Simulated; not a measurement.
**WN (sextet): PBE, BLYP, r2SCAN, B97M-V, PBE0, B3LYP over vertical spin and charge gaps, def2-QZVPP**

Aim: run WN (sextet) with these functionals over vertical spin and charge gaps, and hold them against the top wave-function level at the same points.

Program: an electronic-structure code, Gaussian basis. Level of theory: def2-QZVPP, all electrons in the functionals. These are calculated values, not measurements.

Plan: PBE, BLYP, r2SCAN, B97M-V, PBE0, B3LYP, at charge 0, sextet; charge 0, quartet; charge 0, octet; charge 1, quintet; charge 1, septet.

## 1. What is computed

The geometry is a PBE0/def2-TZVP stationary point (not a proven minimum). No spin-orbit coupling is included. Elements past krypton take def2 core potentials.

2 atoms, charge 0, spin multiplicity 6.

Atoms are counted from 1 here; the program's logs count them from 0.

Bond lengths: W1–N2 1.844 Å.

No dispersion term is added; B97M-V holds VV10 nonlocal correlation. B3LYP takes the VWN-RPA correlation.

The geometry shown and the zero of energy belong to the point charge 0, sextet. The yardstick, UCCSD(T), and other wave-function levels (R restricted, U unrestricted, valence and pair active spaces) come from earlier runs.

## 2. PBE, charge 0, sextet

The input, in.yaml:

```yaml
crystal:
  periodic: [false, false, false]
  atoms:
    - {symbol: W, position_ang: [0.000000, 0.000000, 0.000000]}
    - {symbol: N, position_ang: [0.000000, 0.000000, 1.843600]}
basis:
  gaussian: {orbitals: "def2-QZVPP.json"}
magnetization: {spin_polarized: true, initial_magnetization: 5}
hamiltonian: {xc: {name: PBE}}
output: {orbitals: {seedname: orbitals}}
```

The run is started by

```console
$ dft run in.yaml --threads 2 --pin off --events-out ev --progress --plain --max-ram 23808MiB --backend cuda --devices 0, --max-vram 18GiB
```

Output (excerpt; [...] marks lines left out):

```text
Functional definition: PBE
  name "PBE"
  cite "Perdew, Burke & Ernzerhof, Phys. Rev. Lett. 77, 3865 (1996) doi:10.1103/PhysRevLett.77.3865"
  parent pbe
[...]
590 factors; their error is unknown
[...]
mean field -3309.96648726 eV, -121.6390248310 hartree, gradient 1.7e-6 eV, S^2 8.781411; 15 other end points of the search recorded, 0 dependent functions left out
reference -3309.96652688 eV, -121.6390262868 hartree; 13, 8 occupied and 125, 130 virtual orbitals, 590 factors
Total energy: -3309.96652688 eV, -121.6390262868 hartree
```

Run time: 14 s. Hardware: 1 × H100 (card shared with other runs) with 2 threads of AMD EPYC 7R13, shared host; peak host memory 0.8 GiB.

From the report: ⟨S²⟩ of the determinant 8.781 (pure sextet: 8.75).

## 3. PBE, charge 0, quartet

in.yaml: that of step 2 with these lines changed.

```diff
@@ -7,3 +7,3 @@
   gaussian: {orbitals: "def2-QZVPP.json"}
-magnetization: {spin_polarized: true, initial_magnetization: 5}
+magnetization: {spin_polarized: true, initial_magnetization: 3}
 hamiltonian: {xc: {name: PBE}}
```

The command is unchanged.

Output (excerpt; [...] marks lines left out):

```text
Functional definition: PBE
  name "PBE"
  cite "Perdew, Burke & Ernzerhof, Phys. Rev. Lett. 77, 3865 (1996) doi:10.1103/PhysRevLett.77.3865"
  parent pbe
[...]
590 factors; their error is unknown
[...]
mean field -3312.61568171 eV, -121.7363809312 hartree, gradient 1.9e-5 eV, S^2 3.901413; 0 other end points of the search recorded, 0 dependent functions left out
reference -3312.61572056 eV, -121.7363823590 hartree; 12, 9 occupied and 126, 129 virtual orbitals, 590 factors
Total energy: -3312.61572056 eV, -121.7363823590 hartree
```

Run time: 1.7 s. Hardware: 1 × H100 (card shared with other runs) with 2 threads of AMD EPYC 7R13, shared host; peak host memory 0.79 GiB.

From the report: ⟨S²⟩ of the determinant 3.901 (pure quartet: 3.75).

From charge 0, sextet: -61.1 kcal/mol.

## 4. PBE, charge 0, octet

in.yaml: that of step 3 with these lines changed.

```diff
@@ -7,3 +7,3 @@
   gaussian: {orbitals: "def2-QZVPP.json"}
-magnetization: {spin_polarized: true, initial_magnetization: 3}
+magnetization: {spin_polarized: true, initial_magnetization: 7}
 hamiltonian: {xc: {name: PBE}}
```

Launched as before.

Output (excerpt; [...] marks lines left out):

```text
Functional definition: PBE
  name "PBE"
  cite "Perdew, Burke & Ernzerhof, Phys. Rev. Lett. 77, 3865 (1996) doi:10.1103/PhysRevLett.77.3865"
  parent pbe
[...]
590 factors; their error is unknown
[...]
mean field -3307.14907682 eV, -121.5354869069 hartree, gradient 1.8e-5 eV, S^2 15.755711; 8 other end points of the search recorded, 0 dependent functions left out
reference -3307.14911724 eV, -121.5354883922 hartree; 14, 7 occupied and 124, 131 virtual orbitals, 590 factors
Total energy: -3307.14911724 eV, -121.5354883922 hartree
```

It took 3.8 s on 1 × H100 (card shared with other runs) with 2 threads of AMD EPYC 7R13, shared host; peak host memory 0.8 GiB.

From the report: ⟨S²⟩ of the determinant 15.756 (pure octet: 15.75).

From charge 0, sextet: +65.0 kcal/mol.

## 5. PBE, charge 1, quintet

in.yaml: that of step 4 with these lines changed.

```diff
@@ -7,3 +7,4 @@
   gaussian: {orbitals: "def2-QZVPP.json"}
-magnetization: {spin_polarized: true, initial_magnetization: 7}
+total_charge: 1
+magnetization: {spin_polarized: true, initial_magnetization: 4}
 hamiltonian: {xc: {name: PBE}}
```

Same command.

Output (excerpt; [...] marks lines left out):

```text
Functional definition: PBE
  name "PBE"
  cite "Perdew, Burke & Ernzerhof, Phys. Rev. Lett. 77, 3865 (1996) doi:10.1103/PhysRevLett.77.3865"
  parent pbe
[...]
590 factors; their error is unknown
[...]
mean field -3302.57344173 eV, -121.3673354188 hartree, gradient 2.6e-6 eV, S^2 6.033614; 14 other end points of the search recorded, 0 dependent functions left out
reference -3302.57347825 eV, -121.3673367609 hartree; 12, 8 occupied and 126, 130 virtual orbitals, 590 factors
Total energy: -3302.57347825 eV, -121.3673367609 hartree
```

Wall time 4.2 s (1 × H100 (card shared with other runs) with 2 threads of AMD EPYC 7R13, shared host); peak host memory 0.8 GiB.

From the report: ⟨S²⟩ of the determinant 6.034 (pure quintet: 6.00).

From charge 0, sextet: +170.5 kcal/mol.

## 6. PBE, charge 1, septet

in.yaml: that of step 5 with these lines changed.

```diff
@@ -8,3 +8,3 @@
 total_charge: 1
-magnetization: {spin_polarized: true, initial_magnetization: 4}
+magnetization: {spin_polarized: true, initial_magnetization: 6}
 hamiltonian: {xc: {name: PBE}}
```

The command is unchanged.

Output (excerpt; [...] marks lines left out):

```text
Functional definition: PBE
  name "PBE"
  cite "Perdew, Burke & Ernzerhof, Phys. Rev. Lett. 77, 3865 (1996) doi:10.1103/PhysRevLett.77.3865"
  parent pbe
[...]
590 factors; their error is unknown
[...]
mean field -3299.79934468 eV, -121.2653892326 hartree, gradient 2.9e-6 eV, S^2 12.004417; 13 other end points of the search recorded, 0 dependent functions left out
reference -3299.79938309 eV, -121.2653906443 hartree; 13, 7 occupied and 125, 131 virtual orbitals, 590 factors
Total energy: -3299.79938309 eV, -121.2653906443 hartree
```

It took 5 s on 1 × H100 (card shared with other runs) with 2 threads of AMD EPYC 7R13, shared host; peak host memory 0.8 GiB.

From the report: ⟨S²⟩ of the determinant 12.004 (pure septet: 12.00).

From charge 0, sextet: +234.5 kcal/mol.

## 7. BLYP, charge 0, sextet

The input, in.yaml:

```yaml
crystal:
  periodic: [false, false, false]
  atoms:
    - {symbol: W, position_ang: [0.000000, 0.000000, 0.000000]}
    - {symbol: N, position_ang: [0.000000, 0.000000, 1.843600]}
basis:
  gaussian: {orbitals: "def2-QZVPP.json"}
magnetization: {spin_polarized: true, initial_magnetization: 5}
hamiltonian: {xc: {name: BLYP}}
```

Launched as before.

Output (excerpt; [...] marks lines left out):

```text
Functional definition: BLYP
  name "BLYP"
  cite "Becke, Phys. Rev. A 38, 3098 (1988) doi:10.1103/PhysRevA.38.3098"
  cite "Lee, Yang & Parr, Phys. Rev. B 37, 785 (1988) doi:10.1103/PhysRevB.37.785"
[...]
590 factors; their error is unknown
[...]
mean field -3309.97255284 eV, -121.6392477367 hartree, gradient 2.0e-5 eV, S^2 8.766169; 8 other end points of the search recorded, 0 dependent functions left out
reference -3309.97279748 eV, -121.6392567271 hartree; 13, 8 occupied and 125, 130 virtual orbitals, 590 factors
Total energy: -3309.97279748 eV, -121.6392567271 hartree
```

Wall time 12 s (1 × H100 (card shared with other runs) with 2 threads of AMD EPYC 7R13, shared host); peak host memory 0.8 GiB.

From the report: ⟨S²⟩ of the determinant 8.766 (pure sextet: 8.75).

## 8. BLYP, charge 0, quartet

in.yaml: that of step 7 with these lines changed.

```diff
@@ -7,3 +7,3 @@
   gaussian: {orbitals: "def2-QZVPP.json"}
-magnetization: {spin_polarized: true, initial_magnetization: 5}
+magnetization: {spin_polarized: true, initial_magnetization: 3}
 hamiltonian: {xc: {name: BLYP}}
```

Same command.

Output (excerpt; [...] marks lines left out):

```text
Functional definition: BLYP
  name "BLYP"
  cite "Becke, Phys. Rev. A 38, 3098 (1988) doi:10.1103/PhysRevA.38.3098"
  cite "Lee, Yang & Parr, Phys. Rev. B 37, 785 (1988) doi:10.1103/PhysRevB.37.785"
[...]
590 factors; their error is unknown
[...]
mean field -3312.72702020 eV, -121.7404725452 hartree, gradient 2.0e-5 eV, S^2 3.843596; 0 other end points of the search recorded, 0 dependent functions left out
reference -3312.72726491 eV, -121.7404815382 hartree; 12, 9 occupied and 126, 129 virtual orbitals, 590 factors
Total energy: -3312.72726491 eV, -121.7404815382 hartree
```

Run time: 1.7 s. Hardware: 1 × H100 (card shared with other runs) with 2 threads of AMD EPYC 7R13, shared host; peak host memory 0.78 GiB.

From the report: ⟨S²⟩ of the determinant 3.844 (pure quartet: 3.75).

From charge 0, sextet: -63.5 kcal/mol.

## 9. BLYP, charge 0, octet

in.yaml: that of step 8 with these lines changed.

```diff
@@ -7,3 +7,3 @@
   gaussian: {orbitals: "def2-QZVPP.json"}
-magnetization: {spin_polarized: true, initial_magnetization: 3}
+magnetization: {spin_polarized: true, initial_magnetization: 7}
 hamiltonian: {xc: {name: BLYP}}
```

Same command.

Output (excerpt; [...] marks lines left out):

```text
Functional definition: BLYP
  name "BLYP"
  cite "Becke, Phys. Rev. A 38, 3098 (1988) doi:10.1103/PhysRevA.38.3098"
  cite "Lee, Yang & Parr, Phys. Rev. B 37, 785 (1988) doi:10.1103/PhysRevB.37.785"
[...]
590 factors; their error is unknown
[...]
mean field -3306.94321511 eV, -121.5279216285 hartree, gradient 4.7e-6 eV, S^2 15.754105; 13 other end points of the search recorded, 0 dependent functions left out
reference -3306.94346297 eV, -121.5279307375 hartree; 14, 7 occupied and 124, 131 virtual orbitals, 590 factors
Total energy: -3306.94346297 eV, -121.5279307375 hartree
```

It took 4.4 s on 1 × H100 (card shared with other runs) with 2 threads of AMD EPYC 7R13, shared host; peak host memory 0.8 GiB.

From the report: ⟨S²⟩ of the determinant 15.754 (pure octet: 15.75).

From charge 0, sextet: +69.9 kcal/mol.

## 10. BLYP, charge 1, quintet

in.yaml: that of step 9 with these lines changed.

```diff
@@ -7,3 +7,4 @@
   gaussian: {orbitals: "def2-QZVPP.json"}
-magnetization: {spin_polarized: true, initial_magnetization: 7}
+total_charge: 1
+magnetization: {spin_polarized: true, initial_magnetization: 4}
 hamiltonian: {xc: {name: BLYP}}
```

The command is unchanged.

Output (excerpt; [...] marks lines left out):

```text
Functional definition: BLYP
  name "BLYP"
  cite "Becke, Phys. Rev. A 38, 3098 (1988) doi:10.1103/PhysRevA.38.3098"
  cite "Lee, Yang & Parr, Phys. Rev. B 37, 785 (1988) doi:10.1103/PhysRevB.37.785"
[...]
590 factors; their error is unknown
[...]
mean field -3302.79953993 eV, -121.3756443746 hartree, gradient 6.5e-6 eV, S^2 6.018293; 14 other end points of the search recorded, 0 dependent functions left out
reference -3302.79978900 eV, -121.3756535276 hartree; 12, 8 occupied and 126, 130 virtual orbitals, 590 factors
Total energy: -3302.79978900 eV, -121.3756535276 hartree
```

Wall time 4.8 s (1 × H100 (card shared with other runs) with 2 threads of AMD EPYC 7R13, shared host); peak host memory 0.8 GiB.

From the report: ⟨S²⟩ of the determinant 6.018 (pure quintet: 6.00).

From charge 0, sextet: +165.4 kcal/mol.

## 11. BLYP, charge 1, septet

in.yaml: that of step 10 with these lines changed.

```diff
@@ -8,3 +8,3 @@
 total_charge: 1
-magnetization: {spin_polarized: true, initial_magnetization: 4}
+magnetization: {spin_polarized: true, initial_magnetization: 6}
 hamiltonian: {xc: {name: BLYP}}
```

Same command.

Output (excerpt; [...] marks lines left out):

```text
Functional definition: BLYP
  name "BLYP"
  cite "Becke, Phys. Rev. A 38, 3098 (1988) doi:10.1103/PhysRevA.38.3098"
  cite "Lee, Yang & Parr, Phys. Rev. B 37, 785 (1988) doi:10.1103/PhysRevB.37.785"
[...]
590 factors; their error is unknown
[...]
mean field -3299.85904647 eV, -121.2675832329 hartree, gradient 4.9e-6 eV, S^2 12.003310; 13 other end points of the search recorded, 0 dependent functions left out
reference -3299.85930035 eV, -121.2675925630 hartree; 13, 7 occupied and 125, 131 virtual orbitals, 590 factors
Total energy: -3299.85930035 eV, -121.2675925630 hartree
```

Run time: 8 s. Hardware: 1 × H100 (card shared with other runs) with 2 threads of AMD EPYC 7R13, shared host; peak host memory 0.8 GiB.

From the report: ⟨S²⟩ of the determinant 12.003 (pure septet: 12.00).

From charge 0, sextet: +233.2 kcal/mol.

## 12. r2SCAN, charge 0, sextet

The input, in.yaml:

```yaml
crystal:
  periodic: [false, false, false]
  atoms:
    - {symbol: W, position_ang: [0.000000, 0.000000, 0.000000]}
    - {symbol: N, position_ang: [0.000000, 0.000000, 1.843600]}
basis:
  gaussian: {orbitals: "def2-QZVPP.json"}
magnetization: {spin_polarized: true, initial_magnetization: 5}
hamiltonian: {xc: {name: r2SCAN}}
```

The command is unchanged.

Output (excerpt; [...] marks lines left out):

```text
Functional definition: r2SCAN
  name "r2SCAN"
  cite "Furness, Kaplan, Ning, Perdew & Sun, J. Phys. Chem. Lett. 11, 8208 (2020) doi:10.1021/acs.jpclett.0c02405"
  cite "Furness, Kaplan, Ning, Perdew & Sun, J. Phys. Chem. Lett. 11, 9248 (2020) doi:10.1021/acs.jpclett.0c03077"
  parent r2scan
[...]
590 factors; their error is unknown
[...]
mean field -3310.98293241 eV, -121.6763785012 hartree, gradient 2.4e-5 eV, S^2 8.815095; 5 other end points of the search recorded, 0 dependent functions left out
reference -3310.98295024 eV, -121.6763791566 hartree; 13, 8 occupied and 125, 130 virtual orbitals, 590 factors
Total energy: -3310.98295024 eV, -121.6763791566 hartree
```

It took 4.5 s on 1 × H100 (card shared with other runs) with 2 threads of AMD EPYC 7R13, shared host; peak host memory 0.83 GiB.

From the report: ⟨S²⟩ of the determinant 8.815 (pure sextet: 8.75).

## 13. r2SCAN, charge 0, quartet

in.yaml: that of step 12 with these lines changed.

```diff
@@ -7,3 +7,3 @@
   gaussian: {orbitals: "def2-QZVPP.json"}
-magnetization: {spin_polarized: true, initial_magnetization: 5}
+magnetization: {spin_polarized: true, initial_magnetization: 3}
 hamiltonian: {xc: {name: r2SCAN}}
```

Same command.

Output (excerpt; [...] marks lines left out):

```text
Functional definition: r2SCAN
  name "r2SCAN"
  cite "Furness, Kaplan, Ning, Perdew & Sun, J. Phys. Chem. Lett. 11, 8208 (2020) doi:10.1021/acs.jpclett.0c02405"
  cite "Furness, Kaplan, Ning, Perdew & Sun, J. Phys. Chem. Lett. 11, 9248 (2020) doi:10.1021/acs.jpclett.0c03077"
  parent r2scan
[...]
590 factors; their error is unknown
[...]
mean field -3313.25464511 eV, -121.7598624032 hartree, gradient 4.0e-5 eV, S^2 4.126426; 0 other end points of the search recorded, 0 dependent functions left out
reference -3313.25466180 eV, -121.7598630166 hartree; 12, 9 occupied and 126, 129 virtual orbitals, 590 factors
Total energy: -3313.25466180 eV, -121.7598630166 hartree
```

Run time: 1.6 s. Hardware: 1 × H100 (card shared with other runs) with 2 threads of AMD EPYC 7R13, shared host; peak host memory 0.82 GiB.

From the report: ⟨S²⟩ of the determinant 4.126 (pure quartet: 3.75).

From charge 0, sextet: -52.4 kcal/mol.

## 14. r2SCAN, charge 0, octet

in.yaml: that of step 13 with these lines changed.

```diff
@@ -7,3 +7,3 @@
   gaussian: {orbitals: "def2-QZVPP.json"}
-magnetization: {spin_polarized: true, initial_magnetization: 3}
+magnetization: {spin_polarized: true, initial_magnetization: 7}
 hamiltonian: {xc: {name: r2SCAN}}
```

Same command.

Output (excerpt; [...] marks lines left out):

```text
Functional definition: r2SCAN
  name "r2SCAN"
  cite "Furness, Kaplan, Ning, Perdew & Sun, J. Phys. Chem. Lett. 11, 8208 (2020) doi:10.1021/acs.jpclett.0c02405"
  cite "Furness, Kaplan, Ning, Perdew & Sun, J. Phys. Chem. Lett. 11, 9248 (2020) doi:10.1021/acs.jpclett.0c03077"
  parent r2scan
[...]
590 factors; their error is unknown
[...]
mean field -3308.50299911 eV, -121.5852426333 hartree, gradient 1.7e-5 eV, S^2 15.760470; 1 other end points of the search recorded, 0 dependent functions left out
reference -3308.50301750 eV, -121.5852433094 hartree; 14, 7 occupied and 124, 131 virtual orbitals, 590 factors
Total energy: -3308.50301750 eV, -121.5852433094 hartree
```

Run time: 3.3 s. Hardware: 1 × H100 (card shared with other runs) with 2 threads of AMD EPYC 7R13, shared host; peak host memory 0.82 GiB.

From the report: ⟨S²⟩ of the determinant 15.760 (pure octet: 15.75).

From charge 0, sextet: +57.2 kcal/mol.

## 15. r2SCAN, charge 1, quintet

in.yaml: that of step 14 with these lines changed.

```diff
@@ -7,3 +7,4 @@
   gaussian: {orbitals: "def2-QZVPP.json"}
-magnetization: {spin_polarized: true, initial_magnetization: 7}
+total_charge: 1
+magnetization: {spin_polarized: true, initial_magnetization: 4}
 hamiltonian: {xc: {name: r2SCAN}}
```

Same command.

Output (excerpt; [...] marks lines left out):

```text
Functional definition: r2SCAN
  name "r2SCAN"
  cite "Furness, Kaplan, Ning, Perdew & Sun, J. Phys. Chem. Lett. 11, 8208 (2020) doi:10.1021/acs.jpclett.0c02405"
  cite "Furness, Kaplan, Ning, Perdew & Sun, J. Phys. Chem. Lett. 11, 9248 (2020) doi:10.1021/acs.jpclett.0c03077"
  parent r2scan
[...]
590 factors; their error is unknown
[...]
mean field -3303.42265459 eV, -121.3985434158 hartree, gradient 9.0e-6 eV, S^2 6.089853; 8 other end points of the search recorded, 0 dependent functions left out
reference -3303.42266616 eV, -121.3985438412 hartree; 12, 8 occupied and 126, 130 virtual orbitals, 590 factors
Total energy: -3303.42266616 eV, -121.3985438412 hartree
```

Wall time 10 s (1 × H100 (card shared with other runs) with 2 threads of AMD EPYC 7R13, shared host); peak host memory 0.84 GiB.

From the report: ⟨S²⟩ of the determinant 6.090 (pure quintet: 6.00).

From charge 0, sextet: +174.3 kcal/mol.

## 16. r2SCAN, charge 1, septet

in.yaml: that of step 15 with these lines changed.

```diff
@@ -8,3 +8,3 @@
 total_charge: 1
-magnetization: {spin_polarized: true, initial_magnetization: 4}
+magnetization: {spin_polarized: true, initial_magnetization: 6}
 hamiltonian: {xc: {name: r2SCAN}}
```

Launched as before.

Output (excerpt; [...] marks lines left out):

```text
Functional definition: r2SCAN
  name "r2SCAN"
  cite "Furness, Kaplan, Ning, Perdew & Sun, J. Phys. Chem. Lett. 11, 8208 (2020) doi:10.1021/acs.jpclett.0c02405"
  cite "Furness, Kaplan, Ning, Perdew & Sun, J. Phys. Chem. Lett. 11, 9248 (2020) doi:10.1021/acs.jpclett.0c03077"
  parent r2scan
[...]
590 factors; their error is unknown
[...]
mean field -3301.05157710 eV, -121.3114079253 hartree, gradient 4.8e-6 eV, S^2 12.009295; 19 other end points of the search recorded, 0 dependent functions left out
reference -3301.05158903 eV, -121.3114083639 hartree; 13, 7 occupied and 125, 131 virtual orbitals, 590 factors
Total energy: -3301.05158903 eV, -121.3114083639 hartree
```

Wall time 23 s (1 × H100 (card shared with other runs) with 2 threads of AMD EPYC 7R13, shared host); peak host memory 0.85 GiB.

From the report: ⟨S²⟩ of the determinant 12.009 (pure septet: 12.00).

From charge 0, sextet: +229.0 kcal/mol.

## 17. B97M-V, charge 0, sextet

The input, in.yaml:

```yaml
crystal:
  periodic: [false, false, false]
  atoms:
    - {symbol: W, position_ang: [0.000000, 0.000000, 0.000000]}
    - {symbol: N, position_ang: [0.000000, 0.000000, 1.843600]}
basis:
  gaussian: {orbitals: "def2-QZVPP.json"}
magnetization: {spin_polarized: true, initial_magnetization: 5}
hamiltonian: {xc: {name: B97M-V}}
```

Same command.

Output (excerpt; [...] marks lines left out):

```text
Functional definition: B97M-V
  name "B97M-V"
  cite "Mardirossian & Head-Gordon, J. Chem. Phys. 142, 074111 (2015) doi:10.1063/1.4907719"
  cite "Becke, J. Chem. Phys. 107, 8554 (1997) doi:10.1063/1.475007"
  cite "Vydrov & Van Voorhis, J. Chem. Phys. 133, 244103 (2010) doi:10.1063/1.3521275"
  # Of w^i u^j: cxij and so on, Table III.
[...]
  gx(w, u) = cx00 + cx01*u + cx02*u^2 + (cx10 + cx11*u)*w
[...]
  gos(w, u) = cos00 + cos01*u + cos03*u^3 + cos10*w + cos32*w^3*u^2
[...]
      + integral(e_c_pw_mod_opposite_spin*gos(b97_w_opposite, b97_u_opposite)) + vv10(b, c)
590 factors; their error is unknown
[...]
mean field -3310.07877266 eV, -121.6431512432 hartree, gradient 2.6e-5 eV, S^2 8.808746; 11 other end points of the search recorded, 0 dependent functions left out
reference -3310.07882987 eV, -121.6431533457 hartree; 13, 8 occupied and 125, 130 virtual orbitals, 590 factors
Total energy: -3310.07882987 eV, -121.6431533457 hartree
```

Wall time 14 s (1 × H100 (card shared with other runs) with 2 threads of AMD EPYC 7R13, shared host); peak host memory 0.91 GiB.

From the report: ⟨S²⟩ of the determinant 8.809 (pure sextet: 8.75).

## 18. B97M-V, charge 0, quartet

in.yaml: that of step 17 with these lines changed.

```diff
@@ -7,3 +7,3 @@
   gaussian: {orbitals: "def2-QZVPP.json"}
-magnetization: {spin_polarized: true, initial_magnetization: 5}
+magnetization: {spin_polarized: true, initial_magnetization: 3}
 hamiltonian: {xc: {name: B97M-V}}
```

Launched as before.

Output (excerpt; [...] marks lines left out):

```text
Functional definition: B97M-V
  name "B97M-V"
  cite "Mardirossian & Head-Gordon, J. Chem. Phys. 142, 074111 (2015) doi:10.1063/1.4907719"
  cite "Becke, J. Chem. Phys. 107, 8554 (1997) doi:10.1063/1.475007"
  cite "Vydrov & Van Voorhis, J. Chem. Phys. 133, 244103 (2010) doi:10.1063/1.3521275"
  # Of w^i u^j: cxij and so on, Table III.
[...]
  gx(w, u) = cx00 + cx01*u + cx02*u^2 + (cx10 + cx11*u)*w
[...]
  gos(w, u) = cos00 + cos01*u + cos03*u^3 + cos10*w + cos32*w^3*u^2
[...]
      + integral(e_c_pw_mod_opposite_spin*gos(b97_w_opposite, b97_u_opposite)) + vv10(b, c)
590 factors; their error is unknown
[...]
mean field -3312.42781095 eV, -121.7294768080 hartree, gradient 7.3e-5 eV, S^2 4.093154; 0 other end points of the search recorded, 0 dependent functions left out
reference -3312.42786831 eV, -121.7294789162 hartree; 12, 9 occupied and 126, 129 virtual orbitals, 590 factors
Total energy: -3312.42786831 eV, -121.7294789162 hartree
```

Wall time 3.6 s (1 × H100 (card shared with other runs) with 2 threads of AMD EPYC 7R13, shared host); peak host memory 0.88 GiB.

From the report: ⟨S²⟩ of the determinant 4.093 (pure quartet: 3.75).

From charge 0, sextet: -54.2 kcal/mol.

[end of part 1 of 2]
